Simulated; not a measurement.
# HfSi: a trial structure relaxed, part 2 of 2

Where does this trial cell of HfSi go when cell and atoms are let free?

DFT PBE, scalar-relativistic, plane waves, PAW. Earlier steps stand in the parts before.

### 4 Relaxation on the finer mesh

The end of the coarse run is made exact in the group found at a tolerance of 0.06 Å and reduced to its primitive cell.

Input file input.yaml:

```yaml
crystal:
  lattice:
    - [3.1737537383, 0.0, 0.0]
    - [-1.5868768691, 2.7485513627, 0.0]
    - [0.0, 0.0, 4.2068304018]
  atoms:
    - { symbol: Hf, position: [0.6666666667, 0.3333333333, 0.5] }
    - { symbol: Si, position: [0.0, 0.0, 0.0] }
basis:
  ecutwfc: 420
kpoints:
  mp_grid: { grid: [24, 24, 14] }
hamiltonian:
  xc: pbe
scf:
  occupations: { method: gaussian, width: 0.1 }
output:
  forces: true
  stress: true
  eigenvalues: true
  write_density: true
  write_potential: true
  elf: true
  volumetric_format: npy
relax:
  adjacent_minimum: "off"
  f_tol: 0.01
  max_steps: 80
  cell: { stress_tol: 0.05 }
```

Started as:

```console
dft run input.yaml --threads 1 --pin off --max-ram 2560MiB --backend cpu --events-out ev --progress --plain --runs-dir out
```

The log of the run:

```text
Warning: RAYON_NUM_THREADS=1 ignored (pool sized by the plan → 1); use --threads N
Engine: dft, aarch64-unknown-linux-gnu
Pseudopotentials: kind: paw
Pseudopotential: Hf, paw, valence charge 26, recommended cutoff 420 eV (normal), Hf.paw
Pseudopotential: Si, paw, valence charge 4, recommended cutoff 420 eV (normal), Si.paw
Functional definition: PBE
  parameter kappa = 0.804
  parameter beta = 0.06672455060314922
  exchange = pbe_x(kappa = kappa, mu = beta*pi^2/3)
  correlation = pbe_c(beta = beta)
Crystal: 2 atoms, lattice volume = 36.697 Å³
Basis set: ecut = 420 eV, 723 PW (Γ), exchange–correlation on 48×48×60 points (8 copies of the dense FFT grid, shifted against one another)
Bands: 19, of which v1, the nominal top of the filled ones, is band 15 counted from 1 (14 counted from 0)
Symmetry: 12 space group operations
Space group: P-6m2 (ITA 187), of the structure as read, at distance tolerance 3.3e-5 Å
k-points: 488 of 8064 (time reversal used)
Non-local potential: Hf, projectors of the file, l = 0: 3, l = 1: 2, l = 2: 2, l = 3: 3
Non-local potential: Si, projectors of the file, l = 0: 2, l = 1: 2, l = 2: 2
PAW form: soft (Blöchl's): semilocal exchange-correlation on the pseudo side does not see the compensation charge
PAW one-centre angular grid: Hf, 590 points (default); XC on 64 Gauss nodes
PAW one-centre angular grid: Si, 110 points (default); XC on 64 Gauss nodes
Initial density: superposition of atomic densities (neutral atoms: chi_scale 0, normalization atom), corrected by the library's trained network
Initial wavefunctions: pseudopotential atomic-orbital guess
Functional: x = pbe(κ = 0.804, μ = 0.2195149727645171), c = pbe(β = 0.06672455060314922)
SCF iter   1: F=—  HF=-16357.886582 eV  |F-HF|=—  |Δ(HF+E_count)|=         —  Δρ=5.78e-3  dr2=1.99e-2  ethr=1.77e-3  ⟨swp⟩=5.0  Hψ=40900  notcnv=0
preconditioner: auto → none  [metal: Δε(μ)=0.003 eV  Ē_g=16.419 eV  σ=0.100 eV  W_gap=0.02  n_scr=8 (ndim 8)  ℏωp=32.4 eV  f_vac=0.000  D(μ)=1.65/eV (n_scr^D=20)  sad-step TF]
SCF iter   2: F=—  HF=-16357.883774 eV  |F-HF|=—  |Δ(HF+E_count)|=   2.81e-3  Δρ=3.44e-3  dr2=7.13e-3  ethr=6.62e-5  ⟨swp⟩=1.0  Hψ=13182  notcnv=0
SCF iter   3: F=—  HF=-16357.882178 eV  |F-HF|=—  |Δ(HF+E_count)|=   1.60e-3  Δρ=6.70e-4  dr2=4.03e-4  ethr=2.38e-5  ⟨swp⟩=2.3  Hψ=12450  notcnv=0
SCF iter   4: F=—  HF=-16357.882077 eV  |F-HF|=—  |Δ(HF+E_count)|=   1.01e-4  Δρ=3.08e-4  dr2=5.79e-5  ethr=1.34e-6  ⟨swp⟩=2.0  Hψ=15611  notcnv=0
SCF iter   5: F=—  HF=-16357.882058 eV  |F-HF|=—  |Δ(HF+E_count)|=   1.91e-5  Δρ=8.55e-5  dr2=4.41e-6  ethr=1.93e-7  ⟨swp⟩=2.0  Hψ=14629  notcnv=0
SCF iter   6: F=-16357.882057 eV  HF=-16357.882057 eV  |F-HF|=5.88e-8  |Δ(HF+E_count)|=   8.66e-7  Δρ=1.31e-5  dr2=5.42e-8  ethr=3.33e-10  ⟨swp⟩=7.1  Hψ=61980  notcnv=0
the search or the solves at the SCF's close seem to have found levels that the self-consistency loop had missed (the run counts 1). By its estimate they hold under 1e-12 electrons; where the run keeps them, the occupations were computed again with them
SCF 1 converged in 6 iterations: F = -16357.882057 eV  dr2 = 5.42e-8
relax step   1: F+E_penalty+E_count = -16357.88205706 eV  Δ(F+E_penalty+E_count) = +0.000e0 eV  max|allowed force component| = 4.915e-17 eV/Å  Δτ_max = 0.0000 Å  P = -0.113 GPa  Ω = 36.697 Å³  (6 SCF iters, dr2 threshold 1.00e-7 eV, accepted)
Crystal: 2 atoms, lattice volume = 36.087 Å³
Basis set: ecut = 420 eV, 687 PW (Γ), exchange–correlation on 48×48×60 points (8 copies of the dense FFT grid, shifted against one another)
Initial density: handed on by an earlier stage of this run
Initial wavefunctions: those handed on with the density
iter 1 solved again at ethr=7.68e-5 eV; its pass at ethr=3.10e-3 eV (dr2=2.31e-2 eV) is discarded
SCF iter   1: F=—  HF=-16357.896505 eV  |F-HF|=—  |Δ(HF+E_count)|=         —  Δρ=4.67e-3  dr2=2.50e-2  ethr=7.68e-5  ⟨swp⟩=1.0  Hψ=55040  notcnv=0
preconditioner: auto → none  [metal: Δε(μ)=0.006 eV  Ē_g=16.421 eV  σ=0.100 eV  W_gap=0.03  n_scr=8 (ndim 8)  ℏωp=32.7 eV  f_vac=0.000  D(μ)=1.39/eV (n_scr^D=8)]
SCF iter   2: F=—  HF=-16357.894519 eV  |F-HF|=—  |Δ(HF+E_count)|=   1.99e-3  Δρ=3.65e-3  dr2=1.71e-2  ethr=7.68e-5  ⟨swp⟩=2.0  Hψ=13235  notcnv=0
SCF iter   3: F=—  HF=-16357.890575 eV  |F-HF|=—  |Δ(HF+E_count)|=   3.94e-3  Δρ=8.38e-4  dr2=1.76e-4  ethr=5.70e-5  ⟨swp⟩=1.8  Hψ=11467  notcnv=0
SCF iter   4: F=—  HF=-16357.890535 eV  |F-HF|=—  |Δ(HF+E_count)|=   3.91e-5  Δρ=3.71e-4  dr2=1.93e-5  ethr=5.87e-7  ⟨swp⟩=2.0  Hψ=16624  notcnv=0
SCF iter   5: F=—  HF=-16357.890533 eV  |F-HF|=—  |Δ(HF+E_count)|=   2.41e-6  Δρ=1.64e-4  dr2=3.79e-6  ethr=6.44e-8  ⟨swp⟩=2.0  Hψ=16557  notcnv=0
SCF iter   6: F=—  HF=-16357.890534 eV  |F-HF|=—  |Δ(HF+E_count)|=   7.97e-7  Δρ=4.28e-5  dr2=6.69e-7  ethr=1.26e-8  ⟨swp⟩=2.0  Hψ=16539  notcnv=0
SCF iter   7: F=-16357.890533 eV  HF=-16357.890533 eV  |F-HF|=1.04e-7  |Δ(HF+E_count)|=   3.99e-7  Δρ=1.43e-5  dr2=5.40e-8  ethr=6.67e-10  ⟨swp⟩=9.5  Hψ=71116  notcnv=0
the search or the solves at the SCF's close seem to have found levels that the self-consistency loop had missed (the run counts 1). By its estimate they hold under 1e-12 electrons; where the run keeps them, the occupations were computed again with them
SCF 2 converged in 7 iterations: F = -16357.890533 eV  dr2 = 5.40e-8
  Residual-converged pass: ⟨swp⟩=1.0  Hψ=11245  notcnv=0  max |occ|·‖R‖ = 7.1e-9 eV (tolerance 1.0e-8 eV)  dr2=5.40e-8  dr2_onsite=8.96e-8  max |Δocc| = 1.4e-10
relax step   2: F+E_penalty+E_count = -16357.89053335 eV  Δ(F+E_penalty+E_count) = -8.476e-3 eV  max|allowed force component| = 2.891e-17 eV/Å  Δτ_max = 0.0000 Å  P = +1.059 GPa  Ω = 36.087 Å³  energy of the carried Pulay correction = +1.723e-4 eV  (7 SCF iters, dr2 threshold 2.00e-7 eV, accepted)
Crystal: 2 atoms, lattice volume = 37.308 Å³
iter 1 solved again at ethr=3.78e-6 eV; its pass at ethr=3.10e-3 eV (dr2=1.13e-3 eV) is discarded
SCF iter   1: F=—  HF=-16357.879251 eV  |F-HF|=—  |Δ(HF+E_count)|=         —  Δρ=1.66e-3  dr2=1.16e-3  ethr=3.78e-6  ⟨swp⟩=2.0  Hψ=57649  notcnv=0
preconditioner: auto → none  [metal: Δε(μ)=0.002 eV  Ē_g=16.346 eV  σ=0.100 eV  W_gap=0.01  n_scr=8 (ndim 8)  ℏωp=32.2 eV  f_vac=0.000  D(μ)=1.49/eV (n_scr^D=8)]
SCF iter   2: F=—  HF=-16357.878906 eV  |F-HF|=—  |Δ(HF+E_count)|=   3.45e-4  Δρ=7.59e-4  dr2=2.97e-4  ethr=3.78e-6  ⟨swp⟩=2.0  Hψ=11209  notcnv=0
SCF iter   3: F=—  HF=-16357.878874 eV  |F-HF|=—  |Δ(HF+E_count)|=   3.24e-5  Δρ=4.49e-4  dr2=2.08e-4  ethr=9.90e-7  ⟨swp⟩=2.0  Hψ=11948  notcnv=0
SCF iter   4: F=—  HF=-16357.878830 eV  |F-HF|=—  |Δ(HF+E_count)|=   4.39e-5  Δρ=1.15e-4  dr2=2.66e-6  ethr=6.93e-7  ⟨swp⟩=2.0  Hψ=11106  notcnv=0
SCF iter   5: F=—  HF=-16357.878857 eV  |F-HF|=—  |Δ(HF+E_count)|=   2.69e-5  Δρ=6.16e-5  dr2=8.94e-7  ethr=8.86e-9  ⟨swp⟩=2.0  Hψ=16573  notcnv=0
SCF iter   6: F=-16357.878857 eV  HF=-16357.878857 eV  |F-HF|=3.54e-9  |Δ(HF+E_count)|=   1.98e-8  Δρ=4.65e-6  dr2=5.37e-9  ethr=6.67e-10  ⟨swp⟩=7.4  Hψ=70104  notcnv=0
the search or the solves at the SCF's close seem to have found levels that the self-consistency loop had missed (the run counts 1). By its estimate they hold under 1e-12 electrons; where the run keeps them, the occupations were computed again with them
SCF 3 converged in 6 iterations: F = -16357.878857 eV  dr2 = 5.37e-9
relax step   3: F+E_penalty+E_count = -16357.87885675 eV  Δ(F+E_penalty+E_count) = +1.168e-2 eV  max|allowed force component| = 1.041e-17 eV/Å  Δτ_max = 0.0000 Å  P = -3.385 GPa  Ω = 37.308 Å³  energy of the carried Pulay correction = -9.867e-5 eV  (6 SCF iters, dr2 threshold 2.00e-7 eV, rejected (line search))
Crystal: 2 atoms, lattice volume = 36.394 Å³
Basis set: ecut = 420 eV, 699 PW (Γ), exchange–correlation on 48×48×60 points (8 copies of the dense FFT grid, shifted against one another)
iter 1 solved again at ethr=1.84e-6 eV; its pass at ethr=3.10e-3 eV (dr2=5.52e-4 eV) is discarded
SCF iter   1: F=—  HF=-16357.891619 eV  |F-HF|=—  |Δ(HF+E_count)|=         —  Δρ=1.37e-3  dr2=5.60e-4  ethr=1.84e-6  ⟨swp⟩=2.0  Hψ=56824  notcnv=0
preconditioner: auto → none  [metal: Δε(μ)=0.003 eV  Ē_g=16.377 eV  σ=0.100 eV  W_gap=0.02  n_scr=8 (ndim 8)  ℏωp=32.6 eV  f_vac=0.000  D(μ)=1.53/eV (n_scr^D=20)]
SCF iter   2: F=—  HF=-16357.891428 eV  |F-HF|=—  |Δ(HF+E_count)|=   1.91e-4  Δρ=5.62e-4  dr2=7.75e-5  ethr=1.84e-6  ⟨swp⟩=2.5  Hψ=15801  notcnv=0
SCF iter   3: F=—  HF=-16357.891432 eV  |F-HF|=—  |Δ(HF+E_count)|=   4.09e-6  Δρ=1.27e-4  dr2=5.98e-6  ethr=2.58e-7  ⟨swp⟩=2.0  Hψ=14779  notcnv=0
SCF iter   4: F=—  HF=-16357.891426 eV  |F-HF|=—  |Δ(HF+E_count)|=   6.41e-6  Δρ=7.71e-5  dr2=2.57e-6  ethr=1.99e-8  ⟨swp⟩=2.0  Hψ=16605  notcnv=0
SCF iter   5: F=—  HF=-16357.891427 eV  |F-HF|=—  |Δ(HF+E_count)|=   1.19e-6  Δρ=4.32e-5  dr2=2.24e-6  ethr=8.58e-9  ⟨swp⟩=2.0  Hψ=11231  notcnv=0
SCF iter   6: F=—  HF=-16357.891427 eV  |F-HF|=—  |Δ(HF+E_count)|=   5.05e-7  Δρ=5.44e-6  dr2=1.11e-8  ethr=7.46e-9  ⟨swp⟩=2.0  Hψ=10794  notcnv=0
SCF iter   7: F=—  HF=-16357.891427 eV  |F-HF|=—  |Δ(HF+E_count)|=   4.90e-9  Δρ=1.28e-6  dr2=2.00e-10  ethr=3.69e-11  ⟨swp⟩=2.0  Hψ=16029  notcnv=0
SCF iter   8: F=-16357.891427 eV  HF=-16357.891427 eV  |F-HF|=3.64e-12  |Δ(HF+E_count)|=  9.09e-11  Δρ=1.46e-7  dr2=3.26e-12  ethr=1.00e-12  ⟨swp⟩=6.4  Hψ=48750  notcnv=0
SCF 4 converged in 8 iterations: F = -16357.891427 eV  dr2 = 3.26e-12
relax step   4: F+E_penalty+E_count = -16357.89142651 eV  Δ(F+E_penalty+E_count) = -8.932e-4 eV  max|allowed force component| = 5.204e-17 eV/Å  Δτ_max = 0.0000 Å  P = -0.038 GPa  Ω = 36.394 Å³  energy of the carried Pulay correction = +1.000e-4 eV  (8 SCF iters, accepted)
Crystal: 2 atoms, lattice volume = 36.387 Å³
iter 1 solved again at ethr=4.73e-9 eV; its pass at ethr=3.10e-3 eV (dr2=1.42e-6 eV) is discarded
SCF iter   1: F=—  HF=-16357.891412 eV  |F-HF|=—  |Δ(HF+E_count)|=         —  Δρ=4.52e-5  dr2=1.62e-6  ethr=4.73e-9  ⟨swp⟩=2.1  Hψ=50694  notcnv=0
preconditioner: auto → none  [metal: Δε(μ)=0.003 eV  Ē_g=16.387 eV  σ=0.100 eV  W_gap=0.02  n_scr=8 (ndim 8)  ℏωp=32.6 eV  f_vac=0.000  D(μ)=1.51/eV (n_scr^D=8)]
SCF iter   2: F=—  HF=-16357.891431 eV  |F-HF|=—  |Δ(HF+E_count)|=   1.95e-5  Δρ=3.00e-5  dr2=1.05e-6  ethr=4.73e-9  ⟨swp⟩=2.1  Hψ=12821  notcnv=0
SCF iter   3: F=—  HF=-16357.891431 eV  |F-HF|=—  |Δ(HF+E_count)|=   2.40e-7  Δρ=1.19e-5  dr2=3.29e-8  ethr=3.50e-9  ⟨swp⟩=2.1  Hψ=11759  notcnv=0
SCF iter   4: F=-16357.891431 eV  HF=-16357.891431 eV  |F-HF|=5.74e-9  |Δ(HF+E_count)|=   5.65e-9  Δρ=3.90e-6  dr2=2.37e-9  ethr=4.61e-11  ⟨swp⟩=8.4  Hψ=62702  notcnv=0
SCF 5 converged in 4 iterations: F = -16357.891431 eV  dr2 = 2.37e-9
relax step   5: F+E_penalty+E_count = -16357.89143079 eV  Δ(F+E_penalty+E_count) = -4.284e-6 eV  max|allowed force component| = 8.095e-18 eV/Å  Δτ_max = 0.0000 Å  P = -0.000 GPa  Ω = 36.387 Å³  energy of the carried Pulay correction = +1.013e-4 eV  (4 SCF iters, dr2 threshold 1.38e-8 eV, accepted)
Initial wavefunctions: pseudopotential atomic-orbital guess (no wavefunctions were taken with the density)
iter 1 solved again at ethr=1.54e-8 eV; its pass at ethr=3.10e-3 eV (dr2=4.63e-6 eV) is discarded
SCF iter   1: F=—  HF=-16357.891337 eV  |F-HF|=—  |Δ(HF+E_count)|=         —  Δρ=2.32e-5  dr2=2.10e-8  ethr=1.54e-8  ⟨swp⟩=3.3  Hψ=67178  notcnv=0
preconditioner: auto → none  [metal: Δε(μ)=0.003 eV  Ē_g=16.388 eV  σ=0.100 eV  W_gap=0.02  n_scr=8 (ndim 8)  ℏωp=32.6 eV  f_vac=0.000  D(μ)=1.51/eV (n_scr^D=8)]
SCF iter   2: F=—  HF=-16357.891357 eV  |F-HF|=—  |Δ(HF+E_count)|=   2.05e-5  Δρ=1.32e-5  dr2=1.99e-8  ethr=7.00e-11  ⟨swp⟩=2.2  Hψ=17142  notcnv=0
SCF iter   3: F=—  HF=-16357.891357 eV  |F-HF|=—  |Δ(HF+E_count)|=   2.41e-8  Δρ=7.16e-6  dr2=5.89e-9  ethr=6.64e-11  ⟨swp⟩=2.0  Hψ=16605  notcnv=0
SCF iter   4: F=—  HF=-16357.891357 eV  |F-HF|=—  |Δ(HF+E_count)|=   1.24e-8  Δρ=3.62e-6  dr2=2.69e-9  ethr=1.96e-11  ⟨swp⟩=2.0  Hψ=11225  notcnv=0
SCF iter   5: F=—  HF=-16357.891357 eV  |F-HF|=—  |Δ(HF+E_count)|=   3.04e-9  Δρ=1.12e-6  dr2=1.26e-10  ethr=8.97e-12  ⟨swp⟩=2.0  Hψ=12466  notcnv=0
SCF iter   6: F=-16357.891357 eV  HF=-16357.891357 eV  |F-HF|=1.09e-11  |Δ(HF+E_count)|=  4.04e-10  Δρ=1.71e-7  dr2=4.07e-12  ethr=1.00e-12  ⟨swp⟩=4.1  Hψ=46226  notcnv=0
SCF 6 converged in 6 iterations: F = -16357.891357 eV  dr2 = 4.07e-12
relax step   6: F+E_penalty+E_count = -16357.89135715 eV  Δ(F+E_penalty+E_count) = +7.364e-5 eV  max|allowed force component| = 2.891e-18 eV/Å  Δτ_max = 0.0000 Å  P = -0.001 GPa  Ω = 36.387 Å³  stress off target by 4.33e-3 GPa  SCF on the basis re-selected at this cell (its energy is not comparable with the rows above)  (6 SCF iters)
basis re-selected at this cell: Δ(F+E_penalty+E_count) = +7.364e-5 eV, ΔP = -0.001 GPa vs the last step (what re-selecting the basis moved, of the pressure what is left beyond the Pulay correction that the steps carried, after the strain that the cell walked since its last selection, with what the two solves' SCF thresholds leave and, on support functions, any second-order correction that the steps lacked; it is no measure of the basis error at this ecutwfc). This SCF's stress stands 4.33e-3 GPa from its target on what of the cell is left free (relax.cell.stress_tol is 5.00e-2 GPa) and its largest allowed force component is 2.89e-18 eV/Å (relax.f_tol is 1.00e-2 eV/Å): within both
SCF converged after 6 iterations
Free energy (F): -16357.891357 eV
Harris-Foulkes:  -16357.891357 eV  (|F-HF|=1.09e-11)
Internal energy: -16357.883811 eV  (E = F + TS)
E sigma→0 (E₀):  -16357.887584 eV
Entropy (-TS):   -0.007546 eV (-3.773 meV/atom)
Fermi energy:    16.037917 eV
--- Per-component energies (eV) ---
  E_band       = -13.082093
  E_kinetic    = 464.794621
  E_local      = -6288.335584  (includes V_loc(G=0)·N_el)
  E_nonlocal   = -1218.935248
  E_hartree    = 2961.522414
  E_xc         = -356.025094
  E_vxc        = -314.046953  (∫ρ·V_xc dr)
  E_paw        = -7440.109047  (= ΣΔE_a)
  E_vpaw       = 1420.396161  (= ΣTr[D̂ρ^β])
  E_aug_tail   = 0.000005  (compensation charges beyond the density's cutoff)
  E_ewald      = -4480.795880
  E_smearing   = -0.007546  (= −TS)
  E_closure    = -0.000000  (closes the sum)
  Σ components = -16357.891357   (vs F -16357.891357, Δ=0.00e0)
--- Forces (eV/Å), atoms counted from 1 ---
  atom   1  Hf    -0.00000000    -0.00000000     0.00000000
  atom   2  Si    -0.00000000     0.00000000     0.00000000
  max |Σ_I F_I| component: 2.20e-17 eV/Å
--- Stress (GPa, compression-positive) ---
       -0.004219       0.000000      -0.000000
        0.000000      -0.004219      -0.000000
       -0.000000      -0.000000       0.004334
  P = ⅓ Tr σ = -0.0014 GPa (-0.014 kbar)
--- Band table (eV; the first three rows and the last of 488) ---
  k-point 0: bands = ["-45.4973", "-14.3512", "-13.8019", "-13.8019", "4.5273", "4.5386", "4.5506", "4.5506", "4.5627", "4.5627", "4.6442", "5.1666", "12.9625", "14.3058", "17.3534", "17.3534", "20.2221", "20.2221", "22.9416"]
  k-point 1: bands = ["-45.4973", "-14.3529", "-13.8018", "-13.8018", "4.5271", "4.5393", "4.5505", "4.5505", "4.5629", "4.5629", "4.6442", "5.2160", "12.6670", "14.5393", "17.3685", "17.3685", "20.1361", "20.1361", "23.0411"]
  k-point 2: bands = ["-45.4973", "-14.3575", "-13.8017", "-13.8017", "4.5267", "4.5407", "4.5504", "4.5504", "4.5632", "4.5632", "4.6442", "5.3620", "12.0618", "14.9681", "17.4121", "17.4121", "19.9218", "19.9218", "23.2306"]
  k-point 487: bands = ["-45.4420", "-14.3044", "-14.2892", "-14.2406", "4.5381", "4.5387", "4.5510", "4.5558", "4.5630", "4.5648", "4.6198", "9.8845", "12.2492", "13.9186", "13.9661", "16.1540", "17.7222", "21.2648", "21.7198"]
--- Relaxed structure (5 steps of the walk, 4 accepted, 1 SCFs on fresh bases) ---
  F+E_penalty+E_count = -16357.89135715 eV   max|allowed force component| = 2.891e-18 eV/Å   (the final SCF, on the basis selected at the relaxed cell)
  cell:  # Å, volume = 36.3872 Å³
    - [3.125588081960022, -2.84293299224052e-11, 4.212409712734108e-19]
    - [-1.5627940409553904, 2.706838680757472, -2.1062048563338582e-19]
    - [5.583575382863729e-19, 2.1914325799984222e-33, 4.300849705695897]
  atoms:
    - { symbol: Hf, position: [0.6666666666666667, 0.3333333333333333, 0.5] }
    - { symbol: Si, position: [-2.775557561562892e-17, -1.0277040080934194e-33, 4.768856440100311e-35] }
```

It took 3 min on 1 thread of Arm Neoverse V2, shared host; peak memory 0.64 GiB.

Relaxation path:

| step | energy from step 1 (eV/cell) | largest force component (eV/Å) | pressure (GPa) | volume (Å³) |
| --- | --- | --- | --- | --- |
| 1 | 0.0000 | 0.0000 | -0.11 | 36.70 |
| 2 | -0.0085 | 0.0000 | 1.06 | 36.09 |
| 3 | 0.0032 | 0.0000 | -3.38 | 37.31 |
| 4 | -0.0094 | 0.0000 | -0.04 | 36.39 |
| 5 | -0.0094 | 0.0000 | 0.00 | 36.39 |
| 6 | -0.0093 | 0.0000 | 0.00 | 36.39 |

Step 1 is the start. Step 6 repeats the geometry before it on a plane-wave basis chosen anew for that cell, so its energy need not be comparable with the rows above. Step 3 was tried and not accepted.

|  | before | after | change |
| --- | --- | --- | --- |
| a (Å) | 3.174 | 3.126 | -1.5 % |
| b (Å) | 3.174 | 3.126 | -1.5 % |
| c (Å) | 4.207 | 4.301 | +2.2 % |
| volume (Å³/atom) | 18.35 | 18.19 | -0.8 % |
| shortest distance (Å) | 2.790 | 2.807 | +0.6 % |
| space group (0.01 Å) | P-6m2 | P-6m2 | same |

Forces and stress were held to the start's 12 operations: a distortion of lower symmetry was not tested.

Density in a lattice plane of the grid's cell (edges 3.13 and 4.30 Å, at 0.333 of the third edge), which holds Hf.

Ten even steps from ' ' (0.18 e/Å³) to '@' (33.04 e/Å³):
```
                                    
                                    
                                    
                                    
                                    
                                    
                    ..........      
                  ..::======::..    
                ..::++##%%##++::..  
                ..--**%%@@%%**--..  
                ..::++##%%##++::..  
                  ..::======::..    
                    ..........      
                                    
                                    
                                    
                                    
                                    
                                    
                                    
```
Columns run along the first of these edges and rows up along the second, over one cell in 18 and 20 even steps from the bottom left corner. Atoms in the plane (fractional): Hf at (0.67, 0.50).

ELF in the same plane.

Values, 12 rows by 8 columns:
```
0.62 0.62 0.63 0.61 0.51 0.44 0.46 0.55
0.56 0.66 0.65 0.50 0.30 0.22 0.23 0.36
0.34 0.58 0.52 0.24 0.14 0.20 0.18 0.14
0.15 0.40 0.31 0.14 0.41 0.67 0.62 0.28
0.17 0.27 0.20 0.28 0.76 0.84 0.84 0.64
0.23 0.24 0.18 0.40 0.82 0.78 0.82 0.75
0.17 0.27 0.20 0.28 0.76 0.84 0.84 0.64
0.15 0.40 0.31 0.14 0.41 0.67 0.62 0.28
0.34 0.58 0.52 0.24 0.14 0.20 0.18 0.14
0.56 0.66 0.65 0.50 0.30 0.22 0.23 0.36
0.62 0.62 0.63 0.61 0.51 0.44 0.46 0.55
0.62 0.55 0.58 0.62 0.56 0.51 0.52 0.59
```
Columns run along the first of these edges and rows up along the second, over one cell in 8 and 12 even steps from the bottom left corner. Atoms in the plane (fractional): Hf at (0.67, 0.50).

Both are smooth fields of the valence electrons: close to the nuclei they are not physical.

The highest ELF values outside the cores: 0.88 beside Si, off the lines to its neighbours, 1.0 Å from Si; 0.65 between the atoms, 1.8 Å from Hf.

### 5 What came out

What follows sums up all 2 parts. Changes of volume or cell count from the first structure of part 1.

| quantity | value |
| --- | --- |
| symmetry at the end (tolerance 0.05 Å) | space group P-6m2 (No. 187) |
| conventional cell | a = 3.126 Å, b = 3.126 Å, c = 4.301 Å, α = 90.00°, β = 90.00°, γ = 120.00° |
| volume | 18.19 Å³/atom |
| energy over the elements | -0.36 eV/atom |
| gap on the mesh | none (metal) |

In words: The space group P-6m2 (No. 187) is kept, and the volume per atom grows by 29.0 % from the first guess. It lies below the elements, which doesn't yet make it stable: competing phases were not computed in this session. No finished test with a distortion of lower symmetry is shown, so the end may be a saddle point. The runs treat Hf without spin-orbit coupling.
